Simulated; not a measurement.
# Ta3Ru: other elements on the same sites

What happens to the structure of Ta3Ru under Ta → V; Ru → Si? Each swap replaces an element on all its sites; cell and atoms are relaxed again.

Program: an electronic-structure code. Level of theory: DFT r2SCAN, scalar-relativistic, plane waves, PAW. These are calculated values, not measurements.

2 further runs of the same task are left out: 1 that didn't finish, 1 set aside as unsound or not needed.

## Step 1: The system as given

The structure is cubic, space group Fm-3m (No. 225). Conventional cell: a = 6.429 Å, b = 6.429 Å, c = 6.429 Å, α = 90.00°, β = 90.00°, γ = 90.00°. Ta (site symmetry -43m) is surrounded by 4 Ta at 2.78 Å and 4 Ru at 2.78 Å. Around Ta (site symmetry m-3m) lie 8 Ta at 2.78 Å. Around Ru (site symmetry m-3m) lie 8 Ta at 2.78 Å.

Structure file:

```cif
data_structure
_symmetry_space_group_name_H-M 'P 1'
_symmetry_Int_Tables_number 1
_cell_length_a 4.5460
_cell_length_b 4.5460
_cell_length_c 4.5460
_cell_angle_alpha 60.000
_cell_angle_beta 60.000
_cell_angle_gamma 60.000
_cell_volume 66.43
loop_
_atom_site_label
_atom_site_type_symbol
_atom_site_fract_x
_atom_site_fract_y
_atom_site_fract_z
_atom_site_occupancy
Ta1 Ta 0.25000 0.25000 0.25000 1
Ta2 Ta 0.75000 0.75000 0.75000 1
Ta3 Ta 0.50000 0.50000 0.50000 1
Ru1 Ru 0.00000 0.00000 0.00000 1
```

It goes back to an entry of the Materials Project, which need not be the stable form.

This cell was relaxed beforehand with the same method: volume 16.61 Å³/atom, gap on the mesh none (metal).

## Step 2: Ta → V: the starting cell

The start of V3Ru: fractional positions of relaxed Ta3Ru, cell scaled by 0.946, a guess from tabulated radii. Atoms that may carry a moment start with parallel spins.

## Step 3: Probe: one point at the start (V3Ru)

Contents of input.yaml:

```yaml
crystal:
  lattice:
    - [0.0, 3.0398360482, 3.0398360482]
    - [3.0398360482, 0.0, 3.0398360482]
    - [3.0398360482, 3.0398360482, 0.0]
  atoms:
    - { symbol: V, position: [0.25, 0.25, 0.25], spin: 2.0 }
    - { symbol: V, position: [0.75, 0.75, 0.75], spin: 2.0 }
    - { symbol: V, position: [0.5, 0.5, 0.5], spin: 2.0 }
    - { symbol: Ru, position: [0.0, 0.0, 0.0] }
basis:
  ecutwfc: 500
kpoints:
  mp_grid: { grid: [6, 6, 6] }
hamiltonian:
  xc: r2scan
scf:
  occupations: { method: gaussian, width: 0.1 }
  lower_state_search: "off"
output:
  forces: true
  stress: true
  eigenvalues: true
  populations: true
magnetization:
  spin_polarized: true
```

Launch:

```
$ dft run input.yaml --threads 1 --pin off --max-ram 2560MiB --backend cpu --events-out ev --progress --plain --runs-dir out
```

Log, shortened:

```text
[...]
this state was not tested for a lower state beside it, because the mixer in use, unlike msr1, does not test its closes by its own steps (another_mixer; see scf.mixing.algorithm and scf.lower_state_search)
SCF converged after 28 iterations
Magnetization: 0.0000 μB (27.5000 up, 27.5000 down)
Absolute magnetization: 0.0002 μB (∫|ρ↑−ρ↓|, with the PAW one-centre terms)
Spin contamination: 0.0000 ħ² per cell (⟨S²⟩ above its minimum at these occupations)
Per-site moments (μB) at R_I (Å): [(4.033184768487229e-5, 1.0859372869458703), (4.033184768492126e-5, 1.08593728694587), (-5.213075973469469e-5, 1.0859372869458703), (-3.079976137481218e-5, 1.08593728694587)]
[...]
--- Forces (eV/Å), atoms counted from 1 ---
  atom   1  V     -0.00000000     0.00000000    -0.00000000
  atom   2  V      0.00000000    -0.00000000     0.00000000
  atom   3  V      0.00000000    -0.00000000    -0.00000000
  atom   4  Ru    -0.00000000     0.00000000    -0.00000000
[...]
--- Stress (GPa, compression-positive) ---
      -14.117153       0.000000      -0.000000
        0.000000     -14.117153       0.000000
       -0.000000      -0.000000     -14.117153
  P = ⅓ Tr σ = -14.1172 GPa (-141.172 kbar)
--- Band table (eV; the first three rows and the last of 32) ---
[...]
--- Löwdin populations: 4 sites ---
  site symbol       q [e]    m [muB]
     0      V     12.7084     0.0000
     1      V     12.7084     0.0000
     2      V     12.7961    -0.0001
     3     Ru     16.1952    -0.0000
  spilling = 0.010759 (of n_electrons = 55.000000)
```

It took 15 s on 1 thread of Intel Xeon 6975P-C (Granite Rapids), shared host; peak memory 0.58 GiB.

Site by site:

```
atom  Löwdin electrons
  V1             12.71
  V2             12.71
  V3             12.80
 Ru4             16.20
```

The Löwdin counts miss 0.59 of the 55 electrons, which the atomic orbitals do not span, so they are no charges.

From the probe: pressure -14.1 GPa, largest force 0.00 eV/Å, gap on this mesh none (metal). Stress or forces are large, so a loose relaxation on a coarse mesh comes first.

(Part 1 of 4 ends here.)
